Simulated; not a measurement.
# LaAg: stress in a strained cell, part 2 of 2

Aim: deform LaAg (equal xx and yy strain of -1 %) and compute stress, forces and field gradients with LAPW, PAW and all-electron datasets made for the crystal.

DFT PBEsol; a database cell (COD). «Crystal datasets» are all-electron PAW datasets made for this crystal.

## Step 5: Datasets made for this crystal

Input file input.yaml:

```yaml
crystal:
  lattice:
    - [3.7224, 0.0, 0.0]
    - [0.0, 3.7224, 0.0]
    - [0.0, 0.0, 3.76]
  atoms:
    - { symbol: La, position: [0.5, 0.5, 0.5] }
    - { symbol: Ag, position: [0.0, 0.0, 0.0] }
kpoints:
  mp_grid: { grid: [9, 9, 9] }
scf:
  occupations: { method: fermi_dirac, width: 0.08 }
hamiltonian:
  xc: pbesol
  pseudopotentials: { kind: all_electron, datasets: crystal }
output:
  forces: true
  stress: true
  eigenvalues: true
  efg: { contact_densities: true }
```

Started as:

```bash
dft run input.yaml --threads 1 --pin off --max-ram 3072MiB --backend cpu --events-out ev --progress --plain --runs-dir out
```

The program printed:

```text
hamiltonian.pseudopotentials.datasets: crystal makes datasets for this crystal and solves the spheres of its atoms anew in each pass: cutoff 260.0 eV, the density's 1040.0 eV; for an error of 0.50 meV an atom under PBE, 1.0 meV for the cell; an energy difference from a run of another recipe may be off by several times the error for the cell, under r2SCAN by more, where some 0.1 meV an atom stays at smaller errors; Ag in spheres of 1.376 Å, 11 of its electrons in bands, 8 on its site; La in spheres of 1.376 Å, 11 of its electrons in bands; only band paths and densities of states list, in semicore columns, the levels of the semicore shells that are solved separately: 4s of Ag, 4p of Ag
band count auto-derived: 24 (N_el = 22.0; filled up to band 11; 15 by the electrons, moments and atoms)
Ag, La: output.efg is read without spin–orbit coupling, which moves field gradients at and beside such atoms by some per cent and up to a factor of two; PAW files take it under magnetization.noncollinear and magnetization.spin_orbit
Engine: dft
Pseudopotentials: kind: all_electron
Pseudopotential: La, paw, valence charge 11, recommended cutoff 260 eV (normal), Koelling and Harmon's equation, gaussian nucleus
Pseudopotential: Ag, paw, valence charge 19, recommended cutoff 260 eV (normal), Koelling and Harmon's equation, gaussian nucleus
Functional definition: PBEsol
  exchange = pbesol_x
  correlation = pbesol_c
Crystal: 2 atoms, lattice volume = 52.100 Å³
Basis set: ecut = 260 eV, 485 PW (Γ), exchange–correlation on 40×40×40 points (8 copies of the dense FFT grid, shifted against one another)
Bands: 24, of which v1, the nominal top of the filled ones, is band 11 counted from 1 (10 counted from 0)
Symmetry: 16 space group operations
Space group: P4/mmm (ITA 123), of the structure as read, at distance tolerance 3.7e-5 Å
k-points: 75 of 729
Non-local potential: La, projectors of the file, l = 0: 2, l = 1: 2, l = 2: 1, l = 3: 2
Non-local potential: Ag, projectors of the file, l = 0: 1, l = 1: 1, l = 2: 2
PAW form: soft (Blöchl's): semilocal exchange-correlation on the pseudo side does not see the compensation charge
PAW one-centre angular grid: La, 590 points (default); XC on its mesh's 1849 points in the sphere
PAW one-centre angular grid: Ag, 590 points (default); XC on its mesh's 1875 points in the sphere
Initial density: superposition of atomic densities (neutral atoms: chi_scale 0, normalization atom)
Initial wavefunctions: pseudopotential atomic-orbital guess
Functional: x = pbesol(κ = 0.804, μ = 0.12345679012345678), c = pbesol(β = 0.046)
iter 1 solved again at ethr=2.61e-2 eV; its pass at ethr=1.00e-1 eV (dr2=5.74e0 eV) is discarded
SCF iter   1: F=—  HF=-375608.930282 eV  |F-HF|=—  |Δ(HF+E_count)|=         —  Δρ=9.26e-2  dr2=5.73e0  ethr=2.61e-2  ⟨swp⟩=2.0  Hψ=10467  notcnv=0
preconditioner: auto → none  [metal: Δε(μ)=0.025 eV  Ē_g=9.722 eV  σ=0.080 eV  W_gap=0.08  n_scr=6 (ndim 8)  ℏωp=23.0 eV  f_vac=0.000  D(μ)=2.19/eV (n_scr^D=18)  sad-step TF]
iter 2 solved again at ethr=4.74e-4 eV; its pass at ethr=2.61e-2 eV (dr2=1.04e-1 eV) is discarded
SCF iter   2: F=—  HF=-375608.063519 eV  |F-HF|=—  |Δ(HF+E_count)|=   8.67e-1  Δρ=1.22e-2  dr2=9.49e-2  ethr=4.74e-4  ⟨swp⟩=3.2  Hψ=7445  notcnv=0  defer=3
eigensolver tolerance schedule: the retry pair's looser diagonalisation over-reported the residual by 0.10 of it (diagonalisation noise at 0.10 of the residual, at the tolerance the schedule requests for it); recorded, not acted on — ethr = c·dr2/N_el stays at c = 1.0e-1
SCF iter   3: F=—  HF=-375607.895782 eV  |F-HF|=—  |Δ(HF+E_count)|=   1.68e-1  Δρ=5.73e-3  dr2=2.02e-2  ethr=4.31e-4  ⟨swp⟩=2.1  Hψ=3511  notcnv=0
SCF iter   4: F=—  HF=-375607.890445 eV  |F-HF|=—  |Δ(HF+E_count)|=   5.34e-3  Δρ=5.43e-3  dr2=1.82e-2  ethr=9.17e-5  ⟨swp⟩=3.1  Hψ=4554  notcnv=0  defer=1
SCF iter   5: F=—  HF=-375607.891894 eV  |F-HF|=—  |Δ(HF+E_count)|=   1.45e-3  Δρ=1.55e-3  dr2=1.66e-3  ethr=8.28e-5  ⟨swp⟩=3.0  Hψ=2920  notcnv=0  defer=1
SCF iter   6: F=—  HF=-375607.893249 eV  |F-HF|=—  |Δ(HF+E_count)|=   1.35e-3  Δρ=2.06e-4  dr2=1.14e-5  ethr=7.55e-6  ⟨swp⟩=3.0  Hψ=4211  notcnv=0
SCF iter   7: F=—  HF=-375607.893257 eV  |F-HF|=—  |Δ(HF+E_count)|=   7.51e-6  Δρ=6.70e-5  dr2=3.58e-6  ethr=5.20e-8  ⟨swp⟩=3.5  Hψ=3463  notcnv=0
SCF iter   8: F=—  HF=-375607.893256 eV  |F-HF|=—  |Δ(HF+E_count)|=   9.62e-7  Δρ=2.33e-5  dr2=2.19e-7  ethr=1.63e-8  ⟨swp⟩=3.0  Hψ=2896  notcnv=0
SCF iter   9: F=-375607.893256 eV  HF=-375607.893256 eV  |F-HF|=8.67e-9  |Δ(HF+E_count)|=   1.11e-8  Δρ=4.93e-6  dr2=1.49e-8  ethr=9.93e-10  ⟨swp⟩=3.0  Hψ=2930  notcnv=0
SCF 1 converged in 9 iterations: F = -375607.893256 eV  dr2 = 1.49e-8
  Residual-converged pass: ⟨swp⟩=4.5  Hψ=4070  notcnv=0  max |occ|·‖R‖ = 5.2e-6 eV (tolerance 5.3e-6 eV)  dr2=1.70e-8  dr2_onsite=7.11e-9  max |Δocc| = 5.7e-9
SCF converged after 9 iterations
Free energy (F): -375607.893256 eV
Harris-Foulkes:  -375607.893256 eV  (|F-HF|=8.67e-9)
Internal energy: -375607.855156 eV  (E = F + TS)
E sigma→0 (E₀):  -375607.874206 eV
Entropy (-TS):   -0.038100 eV (-19.050 meV/atom)
Past the cutoff: the bands carry plane waves up to 1.75 times it, of which those up to 1.5 times it add -0.000483 eV an atom, each by itself; the spheres take 0.000288 eV an atom off the energy for waves past 1.75 times it
By the cutoff:   a pressure is off by up to 0.006 GPa (1.2 times the spheres' own share and the shells' term, over an atom's volume, and 0.004 GPa: a bound that held against runs at twice the plane waves)
Past the cutoffs: a stress includes 0.0011 GPa for waves and charges beyond them, in addition to the slope of what the spheres take
In the spheres:  the bands' charges fall short by 5.7e-6 e at most (sound up to 1e-3), those of shells solved beside the bands by 2.9e-7 e (sound up to 5e-4)
Fermi energy:    16.273700 eV
--- Per-component energies (eV) ---
  The terms above E_closure are by the made datasets' own strengths, without shells solved beside the bands.
--- Forces (eV/Å), atoms counted from 1 ---
  atom   1  La     0.00000000     0.00000000     0.00000000
  atom   2  Ag    -0.00000000     0.00000000     0.00000000
  max |Σ_I F_I| component: 1.34e-29 eV/Å
--- Stress (GPa, compression-positive) ---
        0.985009       0.000000       0.000000
        0.000000       0.985009       0.000000
        0.000000       0.000000       0.798770
  P = ⅓ Tr σ = 0.9229 GPa (9.229 kbar)
  It holds what live shells' own plane waves past their cutoff add
--- PAW observables at the nuclei: V_zz in 10²¹ V/m², potentials from the cell's mean, atoms counted from 1 ---
  atom   1  La V_zz =    -0.653020   η = 0.0000   by run symmetry: allowed
            electrostatic potential = -9876.236595 V   contact ρ = 2243611.529495 e/Å³
  atom   2  Ag V_zz =    +0.118682   η = 0.0000   by run symmetry: allowed
            electrostatic potential = -7478.160905 V   contact ρ = 947051.141108 e/Å³
--- Band table (eV; the first three rows and the last of 75) ---
  k-point 0: bands = ["-16.6669", "-0.0209", "0.0118", "0.0118", "10.8776", "10.8831", "10.9440", "11.5767", "11.5767", "11.5959", "16.4620", "16.4987", "17.9406", "17.9639", "17.9639", "17.9651", "17.9799", "17.9799", "18.2344", "21.1144", "21.1144"]
  k-point 1: bands = ["-16.6590", "-0.1273", "0.0185", "0.0185", "10.9114", "10.9639", "11.1613", "11.5758", "11.5758", "11.6020", "16.4222", "16.5889", "17.8653", "17.9608", "17.9609", "17.9609", "17.9960", "17.9960", "18.2402", "20.4188", "20.4188"]
  k-point 2: bands = ["-16.6389", "-0.3841", "0.0353", "0.0353", "10.9854", "11.1795", "11.5752", "11.5752", "11.6174", "11.7538", "16.3178", "16.6342", "17.7044", "17.9381", "17.9381", "17.9502", "18.0418", "18.0418", "18.2557", "19.4239", "19.4239"]
  k-point 74: bands = ["-16.4651", "-0.6126", "-0.6125", "-0.5763", "11.4631", "11.5236", "11.5265", "11.9481", "11.9650", "14.3202", "14.6404", "14.6677", "16.7307", "17.9972", "18.0011", "18.0121", "18.2700", "18.2818", "18.2875", "19.9496", "22.0356"]
```

Run time: 9.1 s. Hardware: 1 thread of Intel Xeon 6975P-C (Granite Rapids), shared host; peak memory 0.6 GiB.

This run gives: pressure 0.92 GPa; no gap; Vzz La1 -0.65 (η = 0.00), Ag2 0.12 (η = 0.00) (10²¹ V/m²).

## Step 6: Side by side

Stress (GPa, compression positive):

| method | xx | yy | zz | yz | xz | xy |
| --- | --- | --- | --- | --- | --- | --- |
| LAPW | 0.98 | 0.98 | 0.80 | 0.00 | 0.00 | 0.00 |
| PAW | 0.97 | 0.97 | 0.79 | 0.00 | 0.00 | 0.00 |
| crystal datasets | 0.99 | 0.99 | 0.80 | 0.00 | 0.00 | 0.00 |

| method | pressure (GPa) | Vzz La1 (10²¹ V/m²) | Vzz Ag2 (10²¹ V/m²) | SCF cycles, all passes |
| --- | --- | --- | --- | --- |
| LAPW | 0.92 | – | – | 11 |
| PAW | 0.91 | -0.66 | 0.12 | 6 |
| crystal datasets | 0.92 | -0.65 | 0.12 | 9 |

## Step 7: Outcome

This closing draws on all 2 parts.

| quantity | value |
| --- | --- |
| pressure | LAPW 0.92, PAW 0.91, crystal datasets 0.92 GPa |
| largest shear or deviatoric stress (LAPW) | 0.12 GPa |

In words: The largest part of the stress beyond the pressure is 0.12 GPa in size, in the zz component; the atoms are carried along and not relaxed. No run of the undeformed cell stands beside it, so the pressure holds what the given cell had before the change. PAW: stress within 0.01 GPa of LAPW. Crystal datasets: stress within 0.01 GPa of LAPW. Spin-orbit coupling is left out, though the cell holds La; in elements this heavy it can shift bands and gaps by tenths of an eV.
